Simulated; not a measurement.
# Ge₂HO (quartet): from a generated start to a stationary point

Where does this start of Ge₂HO (quartet) end when it is relaxed?

The runs use an electronic-structure code, Gaussian basis; UKS PBE0/def2-TZVP.

## (1) Where the work starts

4 atoms, charge 0, spin multiplicity 4.

Atoms are counted from 1 here; the program's logs count them from 0.

Bond lengths: Ge1–O2 1.698 Å, Ge1–H4 1.772 Å, O2–Ge3 1.867 Å. Angles: O2–Ge1–H4 113.5°, Ge1–O2–Ge3 171.7°.

Geometry (Å):

```xyz
4

Ge   -1.1123   -0.5233   -0.0023
O     0.5836   -0.4489   -0.0032
Ge    2.4175   -0.0974    0.0001
H    -1.8887    1.0697    0.0055
```

The start was built by rule and, where that kept it together, relaxed with GFN2-xTB. Sticks and bond lists go by distance. No spin-orbit coupling is included. 

## (2) Relaxation

File in.yaml:

```yaml
crystal:
  periodic: [false, false, false]
  atoms:
    - {symbol: Ge, position_ang: [-1.112317, -0.523328, -0.002327]}
    - {symbol: O, position_ang: [0.583588, -0.448903, -0.003242]}
    - {symbol: Ge, position_ang: [2.417452, -0.097421, 0.000116]}
    - {symbol: H, position_ang: [-1.888724, 1.069652, 0.005453]}
basis:
  gaussian: {orbitals: def2-TZVP}
magnetization: {spin_polarized: true, initial_magnetization: 3}
hamiltonian: {xc: pbe0}
relax: {f_tol: 0.004, max_steps: 80}
```

Launch:

```bash
$ dft run in.yaml --threads 1 --pin off --events-out ev --progress --plain --max-ram 2176MiB
```

Output:

```text
Functional definition: PBE0
  name "PBE0"
  cite "Adamo & Barone, J. Chem. Phys. 110, 6158 (1999) doi:10.1063/1.478522"
  cite "Perdew, Burke & Ernzerhof, Phys. Rev. Lett. 77, 3865 (1996) doi:10.1103/PhysRevLett.77.3865"
  parent pbe
  parameter a = 0.25
  parameter kappa = 0.804
  parameter beta = 0.06672455060314922
  exchange = (1 - a)*pbe_x(kappa = kappa, mu = beta*pi^2/3) + a*exact_x
  correlation = pbe_c(beta = beta)
941 factors; integrals over basis functions are off by at most 4.0e-4 eV
mean field evaluation 1: about -115075.1849 eV, gradient 4.2e1 eV
mean field evaluation 2: about -115009.3375 eV, gradient 1.2e2 eV
mean field evaluation 4: about -115081.0925 eV, gradient 6.6e0 eV
mean field evaluation 8: about -115081.2912 eV, gradient 3.0e-1 eV
mean field evaluation 16: about -115081.2930 eV, gradient 1.0e-3 eV
mean field evaluation 32: about -115081.2930 eV, gradient 3.9e-7 eV
mean field -115081.29304881 eV, -4229.1595146417 hartree, gradient 4.4e-7 eV, S^2 3.765855; 2 other end points of the search recorded, 0 dependent functions left out
the calculation of the forces begins
reference -115081.29307531 eV, -4229.1595156154 hartree; 38, 35 occupied and 95, 98 virtual orbitals, 941 factors
relax step   1: F+E_penalty+E_count = -115081.29304881 eV  Δ(F+E_penalty+E_count) = +0.000e0 eV  max|allowed force component| = 2.192e0 eV/Å  Δτ_max = 0.0000 Å  (126 SCF iters, accepted)
these checks for a lower state are left out or cut short: starts, cluster_reference, orbital_swaps, neighbouring_geometries, increment
941 factors; integrals over basis functions are off by at most 4.8e-4 eV
mean field -115081.52366299 eV, -4229.1679895564 hartree, gradient 2.7e-6 eV, S^2 3.759982; 0 other end points of the search recorded, 0 dependent functions left out
the calculation of the forces begins
reference -115081.52368920 eV, -4229.1679905196 hartree; 38, 35 occupied and 95, 98 virtual orbitals, 941 factors
relax step   2: F+E_penalty+E_count = -115081.52366299 eV  Δ(F+E_penalty+E_count) = -2.306e-1 eV  max|allowed force component| = 1.499e0 eV/Å  Δτ_max = 0.1170 Å  (67 SCF iters, accepted)
these checks for a lower state are left out or cut short: starts, cluster_reference, orbital_swaps, neighbouring_geometries, increment
941 factors; integrals over basis functions are off by at most 4.9e-4 eV
mean field evaluation 64: about -115081.5585 eV, gradient 2.0e-5 eV
mean field -115081.55850463 eV, -4229.1692699633 hartree, gradient 4.2e-6 eV, S^2 3.759302; 0 other end points of the search recorded, 0 dependent functions left out
the calculation of the forces begins
reference -115081.55853084 eV, -4229.1692709265 hartree; 38, 35 occupied and 95, 98 virtual orbitals, 941 factors
relax step   3: F+E_penalty+E_count = -115081.55850463 eV  Δ(F+E_penalty+E_count) = -3.484e-2 eV  max|allowed force component| = 4.318e-1 eV/Å  Δτ_max = 0.0241 Å  (62 SCF iters, accepted)
these checks for a lower state are left out or cut short: starts, cluster_reference, orbital_swaps, neighbouring_geometries, increment
941 factors; integrals over basis functions are off by at most 5.2e-4 eV
mean field -115081.56267739 eV, -4229.1694233091 hartree, gradient 4.7e-6 eV, S^2 3.759074; 0 other end points of the search recorded, 0 dependent functions left out
the calculation of the forces begins
reference -115081.56270354 eV, -4229.1694242702 hartree; 38, 35 occupied and 95, 98 virtual orbitals, 941 factors
relax step   4: F+E_penalty+E_count = -115081.56267739 eV  Δ(F+E_penalty+E_count) = -4.173e-3 eV  max|allowed force component| = 8.822e-2 eV/Å  Δτ_max = 0.0184 Å  (59 SCF iters, accepted)
these checks for a lower state are left out or cut short: starts, cluster_reference, orbital_swaps, neighbouring_geometries, increment
941 factors; integrals over basis functions are off by at most 5.2e-4 eV
mean field -115081.56817214 eV, -4229.1696252375 hartree, gradient 4.5e-6 eV, S^2 3.758902; 0 other end points of the search recorded, 0 dependent functions left out
the calculation of the forces begins
reference -115081.56819820 eV, -4229.1696261954 hartree; 38, 35 occupied and 95, 98 virtual orbitals, 941 factors
relax step   5: F+E_penalty+E_count = -115081.56817214 eV  Δ(F+E_penalty+E_count) = -5.495e-3 eV  max|allowed force component| = 2.134e-1 eV/Å  Δτ_max = 0.0562 Å  (59 SCF iters, accepted)
these checks for a lower state are left out or cut short: starts, cluster_reference, orbital_swaps, neighbouring_geometries, increment
941 factors; integrals over basis functions are off by at most 4.5e-4 eV
mean field evaluation 96: about -115081.5742 eV, gradient 2.6e-2 eV
mean field -115081.57417788 eV, -4229.1698459446 hartree, gradient 2.4e-6 eV, S^2 3.758796; 0 other end points of the search recorded, 0 dependent functions left out
the calculation of the forces begins
reference -115081.57420445 eV, -4229.1698469208 hartree; 38, 35 occupied and 95, 98 virtual orbitals, 941 factors
relax step   6: F+E_penalty+E_count = -115081.57417788 eV  Δ(F+E_penalty+E_count) = -6.006e-3 eV  max|allowed force component| = 4.380e-1 eV/Å  Δτ_max = 0.1978 Å  (63 SCF iters, accepted)
these checks for a lower state are left out or cut short: starts, cluster_reference, orbital_swaps, neighbouring_geometries, increment
941 factors; integrals over basis functions are off by at most 4.7e-4 eV
mean field -115081.58358583 eV, -4229.1701916802 hartree, gradient 6.6e-6 eV, S^2 3.758543; 0 other end points of the search recorded, 0 dependent functions left out
the calculation of the forces begins
reference -115081.58361215 eV, -4229.1701926476 hartree; 38, 35 occupied and 95, 98 virtual orbitals, 941 factors
relax step   7: F+E_penalty+E_count = -115081.58358583 eV  Δ(F+E_penalty+E_count) = -9.408e-3 eV  max|allowed force component| = 2.160e-2 eV/Å  Δτ_max = 0.0306 Å  (61 SCF iters, accepted)
these checks for a lower state are left out or cut short: starts, cluster_reference, orbital_swaps, neighbouring_geometries, increment
941 factors; integrals over basis functions are off by at most 4.7e-4 eV
mean field -115081.58362883 eV, -4229.1701932603 hartree, gradient 7.3e-6 eV, S^2 3.758557; 0 other end points of the search recorded, 0 dependent functions left out
the calculation of the forces begins
reference -115081.58365514 eV, -4229.1701942274 hartree; 38, 35 occupied and 95, 98 virtual orbitals, 941 factors
relax step   8: F+E_penalty+E_count = -115081.58362883 eV  Δ(F+E_penalty+E_count) = -4.300e-5 eV  max|allowed force component| = 2.246e-2 eV/Å  Δτ_max = 0.0105 Å  (53 SCF iters, accepted)
these checks for a lower state are left out or cut short: starts, cluster_reference, orbital_swaps, neighbouring_geometries, increment
941 factors; integrals over basis functions are off by at most 4.7e-4 eV
mean field evaluation 128: about -115081.5837 eV, gradient 1.2e-4 eV
mean field -115081.58367120 eV, -4229.1701948174 hartree, gradient 5.5e-6 eV, S^2 3.758540; 0 other end points of the search recorded, 0 dependent functions left out
the calculation of the forces begins
reference -115081.58369752 eV, -4229.1701957847 hartree; 38, 35 occupied and 95, 98 virtual orbitals, 941 factors
relax step   9: F+E_penalty+E_count = -115081.58367120 eV  Δ(F+E_penalty+E_count) = -4.237e-5 eV  max|allowed force component| = 8.205e-4 eV/Å  Δτ_max = 0.0030 Å  (53 SCF iters, accepted)
941 factors; integrals over basis functions are off by at most 4.7e-4 eV
mean field evaluation 160: about -115081.5262 eV, gradient 4.0e-1 eV
mean field -115081.58367120 eV, -4229.1701948174 hartree, gradient 5.5e-6 eV, S^2 3.758540; 3 other end points of the search recorded, 0 dependent functions left out
the calculation of the forces begins
reference -115081.58369752 eV, -4229.1701957847 hartree; 38, 35 occupied and 95, 98 virtual orbitals, 941 factors
Total energy: -115081.58369752 eV, -4229.1701957847 hartree
Atom 0 at    -1.149763    -0.441342    -0.003720 Å, force    -0.000065     0.000820    -0.000006 eV/Å
Atom 1 at     0.597154    -0.661942    -0.004810 Å, force     0.000575    -0.000469     0.000011 eV/Å
Atom 2 at     2.226831     0.069425     0.001304 Å, force    -0.000267     0.000003    -0.000007 eV/Å
Atom 3 at    -1.674223     1.033859     0.007226 Å, force    -0.000242    -0.000355     0.000002 eV/Å
Dipole moment:    -0.120912     0.117148     0.000852 e Å
```

Wall time 2.9 min (1 thread of Arm Neoverse V2, shared host); peak memory 0.44 GiB.

Step by step:

| step | energy from step 1 (eV) | largest force component (eV/Å) |
| --- | --- | --- |
| 1 | 0.0000 | 2.1915 |
| 2 | -0.2306 | 1.4992 |
| 3 | -0.2655 | 0.4318 |
| 4 | -0.2696 | 0.0882 |
| 5 | -0.2751 | 0.2134 |
| 6 | -0.2811 | 0.4380 |
| 7 | -0.2905 | 0.0216 |
| 8 | -0.2906 | 0.0225 |
| 9 | -0.2906 | 0.0008 |

Bond lengths before and after, largest changes first:

| bond | before (Å) | after (Å) | change (Å) |
| --- | --- | --- | --- |
| Ge1–H4 | 1.772 | 1.566 | -0.206 |
| O2–Ge3 | 1.867 | 1.786 | -0.081 |
| Ge1–O2 | 1.698 | 1.761 | +0.063 |

Mulliken charges at the end point, from the report:

| atom | value (e) |
| --- | --- |
| Ge1 | 0.17 |
| O2 | -0.46 |
| Ge3 | 0.21 |
| H4 | 0.07 |

At the end: Bond lengths: Ge1–O2 1.761 Å, Ge1–H4 1.566 Å, O2–Ge3 1.786 Å. Angles: O2–Ge1–H4 116.8°, Ge1–O2–Ge3 148.6°.

## (3) Summary of results

```
                  quantity            value
                     steps                9
             energy gained         0.291 eV
shift from the start (rms)          0.203 Å
              total energy  -115081.5837 eV
             dipole moment           0.81 D
                      ⟨S²⟩            3.759
```

The bonds of the start are those of the end. Ge1–H4 went from 1.772 to 1.566 Å. No vibrations were run, so this is a stationary point, not a proven minimum, and this spin need not be the ground state's.
